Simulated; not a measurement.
This script for a convergence test of the plane-wave cutoff of TiHg, space group P4/mmm with the DFT code, driven from Python holds a mistake.

`run_ecut.py`:
```python
# -*- coding: utf-8 -*-
import csv

import dft

system = (
    dft.Lattice.from_parameters(5.686107, 5.686107, 7.636278, alpha=90.0, beta=90.0, gamma=90.0)
    .atom("Ti", (0.5, 0.5, 0.5))
    .atom("Hg", (0.0, 0.0, 0.0))
)

model = (
    system.calculation()
    .functional("pbesol")
    .kpoints(4, 4, 3)
    .occupations(dft.OccupationsMethod.GAUSSIAN, width=0.05)
    .scf(max_iterations=100)
)

rows = []
for value in [300, 350, 400, 450, 500, 550]:
    r = model.basis(value).run().report
    rows.append((value, r["free_energy_ev"] / len(r["lattice"]["sites"]), r["n_iterations"], r["n_pw"]))

with open("ecut.csv", "w", newline="") as handle:
    writer = csv.writer(handle)
    writer.writerow(["cutoff (eV)", "F/atom (eV)", "iterations", "plane waves"])
    writer.writerows([round(v, 5) if isinstance(v, float) else v for v in row] for row in rows)

for row in rows[:-1]:
    shift = 1000 * (row[1] - rows[-1][1])
    print(f"{row[0]}: {shift:+.2f} meV/atom" + ("  (within 2 meV)" if abs(shift) < 2 else ""))
```

Running `python run_ecut.py` prints:
```text
DeckWarning: basis.ecutwfc = 300 eV is below the records' recommended 420 eV, and the density's cutoff is lower with it unless basis.ecutrho_ratio is high enough to keep the records' density cutoff: compare with a run at a higher cutoff
DeckWarning: basis.ecutwfc = 350 eV is below the records' recommended 420 eV, and the density's cutoff is lower with it unless basis.ecutrho_ratio is high enough to keep the records' density cutoff: compare with a run at a higher cutoff
DeckWarning: basis.ecutwfc = 400 eV is below the records' recommended 420 eV, and the density's cutoff is lower with it unless basis.ecutrho_ratio is high enough to keep the records' density cutoff: compare with a run at a higher cutoff
300: +122.29 meV/atom
350: +6.68 meV/atom
400: +1.16 meV/atom  (within 2 meV)
450: +0.57 meV/atom  (within 2 meV)
500: +0.11 meV/atom  (within 2 meV)
```
(Warnings from the package without file and line.)

No error stopped it. What is wrong with the input all the same?

The fault: lengths in bohr are read as angstrom. The change:

```diff
--- before
+++ after
@@ -6,3 +6,3 @@
 system = (
-    dft.Lattice.from_parameters(5.686107, 5.686107, 7.636278, alpha=90.0, beta=90.0, gamma=90.0)
+    dft.Lattice.from_parameters(3.009, 3.009, 4.041, alpha=90.0, beta=90.0, gamma=90.0)
     .atom("Ti", (0.5, 0.5, 0.5))
@@ -14,3 +14,3 @@
     .functional("pbesol")
-    .kpoints(4, 4, 3)
+    .kpoints(7, 7, 5)
     .occupations(dft.OccupationsMethod.GAUSSIAN, width=0.05)
```

After the fix:

```console
$ python run_ecut.py
DeckWarning: basis.ecutwfc = 300 eV is below the records' recommended 420 eV, and the density's cutoff is lower with it unless basis.ecutrho_ratio is high enough to keep the records' density cutoff: compare with a run at a higher cutoff
DeckWarning: basis.ecutwfc = 350 eV is below the records' recommended 420 eV, and the density's cutoff is lower with it unless basis.ecutrho_ratio is high enough to keep the records' density cutoff: compare with a run at a higher cutoff
DeckWarning: basis.ecutwfc = 400 eV is below the records' recommended 420 eV, and the density's cutoff is lower with it unless basis.ecutrho_ratio is high enough to keep the records' density cutoff: compare with a run at a higher cutoff
300: +140.39 meV/atom
350: +9.52 meV/atom
400: +1.39 meV/atom  (within 2 meV)
450: +0.69 meV/atom  (within 2 meV)
500: +0.21 meV/atom  (within 2 meV)
```
(Warnings from the package without file and line.)

It writes `ecut.csv`:
```csv
cutoff (eV),F/atom (eV),iterations,plane waves
300,-8070.95026,6,439
350,-8071.08113,6,553
400,-8071.08926,6,657
450,-8071.08996,6,797
500,-8071.09045,6,959
550,-8071.09065,6,1067
```

For a metal this k-point mesh is coarse: on a finer one energies can move by several to tens of meV an atom and pressures by half a GPa or more, differences at one mesh by less. Spin-orbit coupling, which matters for elements this heavy, is left out. The starting cell is as deposited in a crystallographic database; the results hold for this polymorph, which needn't be the stable one. Shifts are counted from the last row, which is itself no proven limit. Hardware and time: 7 s on 1 thread of Arm Neoverse V1 (shared host), peak memory 0.37 GiB.

(A comment or docstring line of the script was reworded after the run, the code is as it ran; lines on the test bed's own set-up are left out of the output.)
